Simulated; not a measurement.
# HfZrS4: a closer look at a trial structure

Aim: for this structure of HfZrS4, repeat the electronic structure at other levels of theory.

Method: DFT PBE, scalar-relativistic, plane waves, PAW, unless a step names another level.

1 further run of the same task is left out (set aside as unsound or not needed).

## (1) The starting structure

The structure is trigonal, space group P-3m1 (No. 164). The conventional cell has a = 3.668 Å, b = 3.668 Å, c = 13.589 Å, α = 90.00°, β = 90.00°, γ = 120.00°. Zr (site symmetry -3m) is surrounded by 6 S at 2.57 Å. Around Hf (site symmetry -3m) lie 6 S at 2.56 Å. S (site symmetry 3m) has 3 Hf at 2.56 Å as nearest neighbours. S (site symmetry 3m) has 3 Zr at 2.57 Å as nearest neighbours.

As a file:

```
Zr Hf S
1.0
     3.66817    0.00000    0.00000
    -1.83408    3.17673    0.00000
     0.00000    0.00000   13.58935
Zr Hf S
1 1 4
Direct
  0.00000 0.00000 0.00000
  0.00000 0.00000 0.50000
  0.66667 0.33333 0.39410
  0.66667 0.33333 0.89283
  0.33333 0.66667 0.10717
  0.33333 0.66667 0.60590
```

It is the end of an earlier relaxation with the same method, from a generated guess; it needn't be the stable form of this composition. At a tolerance of 0.02 Å it has space group P-3m1 (No. 164); it has 26.39 Å³/atom, an uncorrected energy of -1.57 eV/atom over the elements and, on its mesh, gap 1.13 eV.

## (2) The same geometry with r2SCAN

The input, input.yaml:

```yaml
crystal:
  lattice:
    - [3.6681666455, 0.0, 0.0]
    - [-1.8340833228, 3.1767255003, 0.0]
    - [0.0, 0.0, 13.5893477152]
  atoms:
    - { symbol: Zr, position: [0.0, 0.0, 0.0] }
    - { symbol: Hf, position: [0.0, 0.0, 0.5] }
    - { symbol: S, position: [0.6666666667, 0.3333333333, 0.3941031655] }
    - { symbol: S, position: [0.6666666667, 0.3333333333, 0.8928295379] }
    - { symbol: S, position: [0.3333333333, 0.6666666667, 0.1071704621] }
    - { symbol: S, position: [0.3333333333, 0.6666666667, 0.6058968345] }
basis:
  ecutwfc: 500
kpoints:
  mp_grid: { grid: [12, 12, 2] }
  band_path:
    path:
      - [[0.0, 0.0, 0.0], [0.5, 0.0, 0.0], [0.33333333, 0.33333333, 0.0], [0.0, 0.0, 0.0], [0.0, 0.0, 0.5], [0.5, 0.0, 0.5], [0.33333333, 0.33333333, 0.5], [0.0, 0.0, 0.5]]
      - [[0.5, 0.0, 0.5], [0.5, 0.0, 0.0]]
      - [[0.33333333, 0.33333333, 0.5], [0.33333333, 0.33333333, 0.0]]
    npoints: 14
hamiltonian:
  xc: r2scan
scf:
  occupations: { method: gaussian, width: 0.02 }
  n_extra_bands: 15
output:
  forces: true
  stress: true
  eigenvalues: true
  populations: true
  dos: { projected: true, de: 0.02, nscf_kmesh: { grid: [18, 18, 3] } }
  bader: true
  write_density: true
  write_potential: true
  elf: true
  volumetric_format: npy
```

Command:

```
$ dft run input.yaml --threads 1 --pin off --max-ram 2560MiB --backend cpu --events-out ev --progress --plain --runs-dir out
```

The program printed:

```text
Warning: RAYON_NUM_THREADS=1 ignored (pool sized by the plan → 1); use --threads N
scf.n_extra_bands = 15 over 31 filled bands (N_el = 62.0): the run solves 46 bands
Engine: dft, aarch64-unknown-linux-gnu
Pseudopotentials: kind: paw
Pseudopotential: Zr, paw, valence charge 12, recommended cutoff 500 eV (meta_gga), Zr.paw
Pseudopotential: Hf, paw, valence charge 26, recommended cutoff 500 eV (meta_gga), Hf.paw
Pseudopotential: S, paw, valence charge 6, recommended cutoff 500 eV (meta_gga), S.paw
Functional definition: r2SCAN
  parameter k0 = 0.174
  parameter k1 = 0.065
  parameter a1 = 4.9479
  exchange = r2scan_x(k0 = k0, k1 = k1, a1 = a1)
  correlation = r2scan_c
Crystal: 6 atoms, lattice volume = 158.353 Å³
Basis set: ecut = 500 eV, 4069 PW (Γ), exchange–correlation on 108×108×400 points (64 copies of the dense FFT grid, shifted against one another)
Bands: 46, of which v1, the nominal top of the filled ones, is band 31 counted from 1 (30 counted from 0)
Symmetry: 12 space group operations
Space group: P-3m1 (ITA 164), of the structure as read, at distance tolerance 5.4e-5 Å
k-points: 38 of 288
Non-local potential: Zr, projectors of the file, l = 0: 3, l = 1: 2, l = 2: 2, l = 3: 2
Non-local potential: Hf, projectors of the file, l = 0: 3, l = 1: 2, l = 2: 2, l = 3: 3
Non-local potential: S, projectors of the file, l = 0: 2, l = 1: 2, l = 2: 2
PAW form: soft (Blöchl's): semilocal exchange-correlation on the pseudo side does not see the compensation charge
PAW frozen core: Zr, regenerated for the run's functional (the file was generated under x = pbe(κ = 0.804, μ = 0.2195149727645171), c = pbe(β = 0.06672455060314922))
PAW frozen core: Hf, regenerated for the run's functional (the file was generated under x = pbe(κ = 0.804, μ = 0.2195149727645171), c = pbe(β = 0.06672455060314922))
PAW frozen core: S, regenerated for the run's functional (the file was generated under x = pbe(κ = 0.804, μ = 0.2195149727645171), c = pbe(β = 0.06672455060314922))
PAW one-centre angular grid: Zr, 590 points (default); XC on 160 Gauss nodes
PAW one-centre angular grid: Hf, 974 points (default); XC on 160 Gauss nodes
PAW one-centre angular grid: S, 302 points (default); XC on 160 Gauss nodes
Initial density: superposition of atomic densities (neutral atoms: chi_scale 0, normalization atom), corrected by the library's trained network
Initial wavefunctions: pseudopotential atomic-orbital guess
Functional: x = r2scan, c = r2scan; τ floored in thin density (d = 2e-4 eV/Å³)
SCF iter   1: F=—  HF=-23562.080362 eV  |F-HF|=—  |Δ(HF+E_count)|=         —  Δρ=6.66e-3  dr2=1.44e-1  dr2_τ=9.71e-2  ethr=1.77e-3  ⟨swp⟩=6.1  Hψ=6967  notcnv=0  defer=70
preconditioner: auto → Resta (q_TF=auto, 2.334 Å⁻¹)  ε∞=3.4  [insulator: Δε(μ)=1.491 eV  Ē_g=12.830 eV  σ=0.020 eV  W_gap=1.00  n_scr=40 (ndim 8)  ℏωp=20.0 eV  f_vac=0.186  D(μ)=0.00/eV (n_scr^D=0)  ε∞_Penn≈3.4]
SCF iter   2: F=—  HF=-23562.105502 eV  |F-HF|=—  |Δ(HF+E_count)|=   2.51e-2  Δρ=3.18e-3  dr2=1.68e-2  dr2_τ=2.93e-3  ethr=2.33e-4  ⟨swp⟩=2.9  Hψ=3225  notcnv=0  defer=339
SCF iter   3: F=—  HF=-23562.105381 eV  |F-HF|=—  |Δ(HF+E_count)|=   1.21e-4  Δρ=1.70e-3  dr2=3.97e-3  dr2_τ=2.94e-4  ethr=2.71e-5  ⟨swp⟩=2.0  Hψ=2484  notcnv=0  defer=339
SCF iter   4: F=—  HF=-23562.105677 eV  |F-HF|=—  |Δ(HF+E_count)|=   2.96e-4  Δρ=4.84e-4  dr2=6.55e-4  dr2_τ=5.41e-5  ethr=6.41e-6  ⟨swp⟩=2.0  Hψ=2442  notcnv=0  defer=339
SCF iter   5: F=—  HF=-23562.105637 eV  |F-HF|=—  |Δ(HF+E_count)|=   3.99e-5  Δρ=1.55e-4  dr2=7.59e-5  dr2_τ=2.38e-6  ethr=1.06e-6  ⟨swp⟩=2.0  Hψ=2246  notcnv=0  defer=339
SCF iter   6: F=—  HF=-23562.105638 eV  |F-HF|=—  |Δ(HF+E_count)|=   1.65e-6  Δρ=6.26e-5  dr2=1.62e-5  dr2_τ=7.38e-7  ethr=1.22e-7  ⟨swp⟩=3.0  Hψ=2631  notcnv=0  defer=339
SCF iter   7: F=—  HF=-23562.105642 eV  |F-HF|=—  |Δ(HF+E_count)|=   3.89e-6  Δρ=1.86e-5  dr2=1.24e-6  dr2_τ=1.06e-7  ethr=2.61e-8  ⟨swp⟩=2.0  Hψ=1899  notcnv=0  defer=339
SCF iter   8: F=—  HF=-23562.105643 eV  |F-HF|=—  |Δ(HF+E_count)|=   4.79e-7  Δρ=6.00e-6  dr2=1.08e-7  dr2_τ=6.05e-9  ethr=2.01e-9  ⟨swp⟩=2.0  Hψ=2017  notcnv=0  defer=339
SCF iter   9: F=-23562.105643 eV  HF=-23562.105643 eV  |F-HF|=2.05e-9  |Δ(HF+E_count)|=   4.61e-8  Δρ=1.41e-6  dr2=4.84e-9  dr2_τ=4.75e-10  ethr=1.61e-10  ⟨swp⟩=17.4  Hψ=12981  notcnv=0
SCF 1 converged in 9 iterations: F = -23562.105643 eV  dr2 = 4.84e-9
NSCF: frozen V_eff on 129 k-points
NSCF: frozen V_eff on 101 k-points
SCF converged after 9 iterations
Free energy (F): -23562.105643 eV
Harris-Foulkes:  -23562.105643 eV  (|F-HF|=2.05e-9)
Internal energy: -23562.105643 eV  (E = F + TS)
E sigma→0 (E₀):  -23562.105643 eV
Fermi energy:    6.276770 eV
--- Per-component energies (eV) ---
  E_band       = -561.891673
  E_kinetic    = 1177.133389
  E_local      = -12945.380921  (includes V_loc(G=0)·N_el)
  E_nonlocal   = -1058.379365
  E_hartree    = 5888.785988
  E_xc         = -806.178395
  E_vxc        = -882.114250  (∫ρ·V_xc dr)
  E_paw        = -12358.697146  (= ΣΔE_a)
  E_vpaw       = 1324.642207  (= ΣTr[D̂ρ^β])
  E_aug_tail   = 0.000012  (compensation charges beyond the density's cutoff)
  E_vtau       = 44.635765  (kinetic-family band-sum trace: ∫τ·v_τ [+ j·A + Jᵃ·Aᵃ] dr)
  E_ewald      = -3459.106918
  E_core_change = -0.282287  (= ΣΔE_core)
  E_smearing   = -0.000000  (= −TS)
  E_closure    = -0.000000  (closes the sum)
  Σ components = -23562.105643   (vs F -23562.105643, Δ=0.00e0)
--- Forces (eV/Å), atoms counted from 1 ---
  atom   1  Zr     0.00000000    -0.00000000    -0.00000000
  atom   2  Hf     0.00000000     0.00000000     0.00000000
  atom   3  S      0.00000000    -0.00000000     0.16383021
  atom   4  S      0.00000000    -0.00000000     0.08525554
  atom   5  S      0.00000000     0.00000000    -0.08525554
  atom   6  S     -0.00000000     0.00000000    -0.16383021
  max |Σ_I F_I| component: 2.78e-17 eV/Å
--- Stress (GPa, compression-positive) ---
       -0.443065       0.000000       0.000000
        0.000000      -0.443065       0.000000
        0.000000       0.000000      -1.238673
  P = ⅓ Tr σ = -0.7083 GPa (-7.083 kbar)
--- Band table (eV; the first three rows and the last of 38) ---
  k-point 0: bands = ["-58.1499", "-44.9896", "-26.1435", "-26.0367", "-26.0367", "-22.3350", "-22.1828", "-22.1828", "-7.7201", "-7.3722", "-6.8266", "-6.5758", "-6.5635", "-6.5635", "-6.5532", "-6.5532", "-6.5386", "-6.1914", "-6.0262", "1.4643", "1.8951", "2.8441", "2.8441", "2.8508", "2.8508", "4.3688", "5.1183", "5.5285", "5.5285", "5.5490", "5.5490", "7.5613", "7.5613", "7.9638", "7.9638", "8.4880", "8.8844", "11.1088", "11.1088", "11.6361", "11.6361", "11.6776", "12.2564", "12.3922", "13.3561", "13.9000"]
  k-point 1: bands = ["-58.1499", "-44.9896", "-26.1435", "-26.0367", "-26.0367", "-22.3350", "-22.1828", "-22.1828", "-7.7192", "-7.3744", "-6.8256", "-6.5758", "-6.5635", "-6.5635", "-6.5532", "-6.5532", "-6.5386", "-6.1853", "-6.0321", "1.5537", "1.7737", "2.8454", "2.8454", "2.8494", "2.8494", "4.7139", "4.7738", "5.5365", "5.5365", "5.5410", "5.5410", "7.5614", "7.5614", "7.9638", "7.9638", "8.5682", "8.8457", "11.1116", "11.1116", "11.6325", "11.6325", "12.0113", "12.1846", "12.4485", "12.4641", "15.2527"]
  k-point 2: bands = ["-58.1495", "-44.9882", "-26.1411", "-26.0487", "-26.0394", "-22.3308", "-22.2014", "-22.1867", "-7.6448", "-7.2992", "-6.8193", "-6.5751", "-6.5627", "-6.5593", "-6.5540", "-6.5534", "-6.5400", "-6.2030", "-6.0406", "1.5553", "1.9810", "2.6596", "2.7180", "2.8855", "2.8923", "4.5836", "5.0577", "5.0897", "5.2365", "5.3416", "5.3589", "7.6293", "7.8024", "7.9999", "8.2058", "8.5730", "9.0304", "10.7949", "11.0577", "11.2369", "11.5818", "11.9808", "12.7970", "12.8662", "13.5937", "14.1404"]
  k-point 37: bands = ["-58.1433", "-44.9671", "-26.1587", "-26.1587", "-26.1033", "-22.3679", "-22.3679", "-22.2648", "-6.6963", "-6.6963", "-6.5663", "-6.5626", "-6.5604", "-6.5604", "-6.5477", "-6.1844", "-6.1844", "-6.1366", "-6.1366", "1.8418", "2.1388", "2.1388", "2.2758", "2.2758", "2.4277", "3.7012", "3.7012", "3.7339", "3.7339", "3.7884", "3.9577", "8.3330", "8.6933", "9.0792", "9.0792", "9.5680", "9.5680", "11.2164", "11.2164", "11.7930", "11.7930", "13.9342", "14.2987", "15.2871", "15.2871", "15.3600"]
--- Löwdin populations: 6 sites ---
  site symbol       q [e]
     0     Zr     11.0974
     1     Hf     25.1189
     2      S      6.3644
     3      S      6.3815
     4      S      6.3815
     5      S      6.3644
  spilling = 0.004709 (of n_electrons = 62.000000)
--- Bader charges: 6 sites ---
  site symbol  charge [e]  shift [e]
     0     Zr      2.1973     0.0012
     1     Hf      2.2623     0.0006
     2      S     -1.1309     0.0003
     3      S     -1.0989     0.0006
     4      S     -1.0989     0.0006
     5      S     -1.1309     0.0003
  estimated error of the sums over rays = 7.7e-4 e
```

It took 3.1 min on 1 thread of Arm Neoverse V1, shared host; peak memory 1.1 GiB.

Per atom:

```tsv
atom	Löwdin electrons	Bader charge (e)	Bader volume (Å³)
Zr1	11.10	+2.20	12.3
Hf2	25.12	+2.26	12.2
S3	6.36	-1.13	32.3
S4	6.38	-1.10	32.5
S5	6.38	-1.10	32.5
S6	6.36	-1.13	32.3
```

The Löwdin counts miss 0.29 of the 62 electrons, which the atomic orbitals do not span, so they are no charges.

From bands.tsv, the levels nearest the gap at the path's corners, in eV from the valence-band top:

```tsv
point	band 28	band 29	band 30	band 31	band 32	band 33	band 34	band 35
Γ	-0.02	-0.02	0.00	0.00	2.01	2.01	2.42	2.42
M	-1.38	-1.11	-1.05	-0.96	1.46	1.71	3.78	4.11
K	-1.79	-1.79	-1.78	-1.57	2.78	3.15	3.52	3.52
Γ	-0.02	-0.02	0.00	0.00	2.01	2.01	2.42	2.42
A	-0.01	-0.01	-0.01	-0.01	2.01	2.01	2.42	2.42
L	-1.24	-1.18	-1.11	-0.97	1.47	1.70	3.78	4.11
H	-1.82	-1.82	-1.76	-1.59	2.78	3.14	3.53	3.53
A	-0.01	-0.01	-0.01	-0.01	2.01	2.01	2.42	2.42
L	-1.24	-1.18	-1.11	-0.97	1.47	1.70	3.78	4.11
M	-1.38	-1.11	-1.05	-0.96	1.46	1.71	3.78	4.11
H	-1.82	-1.82	-1.76	-1.59	2.78	3.14	3.53	3.53
K	-1.79	-1.79	-1.78	-1.57	2.78	3.15	3.52	3.52
```

Highest filled and lowest empty level along the path:

```
distance (1/Å)  highest filled (eV)  lowest empty (eV)
          0.00                 0.00               2.01
          0.28                -0.20               2.07
          0.57                -0.52               1.76
          0.85                -0.97               1.50
          1.07                -1.05               1.54
          1.23                -1.14               2.01
          1.40                -1.37               2.54
          1.56                -1.57               2.78
          1.89                -1.00               2.59
          2.21                -0.28               2.44
          2.54                -0.20               2.13
          2.73                 0.00               2.01
          2.80                 0.00               2.01
          2.87                -0.01               2.01
          2.93                -0.01               2.01
          3.22                -0.44               2.07
          3.50                -0.48               1.76
          3.78                -0.98               1.51
          4.00                -1.07               1.55
          4.17                -1.21               2.02
          4.33                -1.38               2.55
          4.49                -1.59               2.78
          4.82                -1.00               2.59
          5.15                -0.39               2.44
          5.47                -0.21               2.12
          5.65                -0.97               1.47
          5.72                -0.97               1.47
          5.78                -0.97               1.46
          5.85                -0.96               1.46
          5.90                -1.59               2.78
          5.97                -1.58               2.78
          6.03                -1.57               2.78
          6.10                -1.57               2.78
```

Counts of states by energy window (eV from the valence-band top), total and by projection:

| from | to | total | Zr 4d | Hf 5d | S 3p |
| --- | --- | --- | --- | --- | --- |
| -4 | -3 | 6.31 | 0.74 | 0.61 | 4.40 |
| -3 | -2 | 7.65 | 1.02 | 0.98 | 5.33 |
| -2 | -1 | 5.35 | 0.30 | 0.28 | 4.51 |
| -1 | 0 | 3.56 | 0.11 | 0.09 | 3.28 |
| 0 | 1 | 0.00 | 0.00 | 0.00 | 0.00 |
| 1 | 2 | 1.05 | 0.53 | 0.24 | 0.20 |
| 2 | 3 | 3.67 | 1.48 | 1.38 | 0.61 |
| 3 | 4 | 4.55 | 2.35 | 1.19 | 0.80 |
| 4 | 5 | 3.11 | 0.59 | 1.89 | 0.38 |
| 5 | 6 | 4.56 | 1.42 | 1.01 | 1.38 |
| 6 | 7 | 2.97 | 0.49 | 0.81 | 0.69 |

A further 39 or so states lie below the table's range.

Density in a lattice plane of the grid's cell (edges 3.67 and 13.59 Å, at 0.000 of the third edge), which holds Zr and Hf.

Ten even steps from '0' (0.00 e/Å³) to '9' (35.47 e/Å³):
```
000000
000000
000000
000000
000000
000000
000000
000000
100000
920002
100000
000000
000000
000000
000000
000000
000000
000000
000000
000000
```
Columns run along the first of these edges and rows up along the second, over one cell in 6 and 20 even steps from the bottom left corner. Atoms in the plane (fractional): Zr at (0.00, 0.00), Hf at (0.00, 0.50).

ELF in the same plane.

Values, 12 rows by 6 columns:
```
0.13 0.12 0.66 0.78 0.66 0.12
0.02 0.12 0.56 0.71 0.56 0.12
0.00 0.00 0.00 0.01 0.00 0.00
0.02 0.11 0.55 0.70 0.55 0.11
0.10 0.12 0.68 0.77 0.68 0.12
0.74 0.78 0.08 0.19 0.08 0.78
0.10 0.12 0.68 0.77 0.68 0.12
0.02 0.11 0.55 0.70 0.55 0.11
0.00 0.00 0.00 0.01 0.00 0.00
0.02 0.12 0.56 0.71 0.56 0.12
0.13 0.12 0.66 0.78 0.66 0.12
0.00 0.80 0.09 0.18 0.09 0.80
```
Columns run along the first of these edges and rows up along the second, over one cell in 6 and 12 even steps from the bottom left corner. Atoms in the plane (fractional): Zr at (0.00, 0.00), Hf at (0.00, 0.50).

Both are smooth fields of the valence electrons: close to the nuclei they are not physical.

Maxima of ELF outside the ion cores: 0.92 beside S, off the lines to its neighbours, 1.0 Å from S; 0.88 in the shell around S, 0.8 Å from S.

## (3) Seeking the band edges over the whole zone (r2SCAN)

The input, input.yaml:

```yaml
crystal:
  lattice:
    - [3.6681666455, 0.0, 0.0]
    - [-1.8340833228, 3.1767255003, 0.0]
    - [0.0, 0.0, 13.5893477152]
  atoms:
    - { symbol: Zr, position: [0.0, 0.0, 0.0] }
    - { symbol: Hf, position: [0.0, 0.0, 0.5] }
    - { symbol: S, position: [0.6666666667, 0.3333333333, 0.3941031655] }
    - { symbol: S, position: [0.6666666667, 0.3333333333, 0.8928295379] }
    - { symbol: S, position: [0.3333333333, 0.6666666667, 0.1071704621] }
    - { symbol: S, position: [0.3333333333, 0.6666666667, 0.6058968345] }
basis:
  ecutwfc: 500
kpoints:
  mp_grid: { grid: [12, 12, 2] }
  band_path: { path: [VBM, CBM], npoints: 2 }
hamiltonian:
  xc: r2scan
scf:
  occupations: { method: gaussian, width: 0.02 }
output:
  forces: false
  stress: false
  eigenvalues: true
checkpoint:
  read: start.run
  write: ck
  compress: false
  write_wavefunctions: false
  write_every: 100000
```

Command:

```
$ dft run input.yaml --threads 1 --pin off --max-ram 2560MiB --backend cpu --events-out ev --progress --plain --runs-dir out
```

The program printed, shortened:

```text
[...]
SCF converged after 2 iterations
Free energy (F): -23562.105643 eV
[...]
E sigma→0 (E₀):  -23562.105643 eV
Fermi energy:    6.276774 eV
[...]
--- Band table (eV; the first three rows and the last of 38) ---
[...]
```

It took 65 s on 1 thread of Arm Neoverse V1, shared host; peak memory 0.74 GiB.

start.run is the saved state of the run that this one goes on from.

(Part 1 of 3 ends here.)
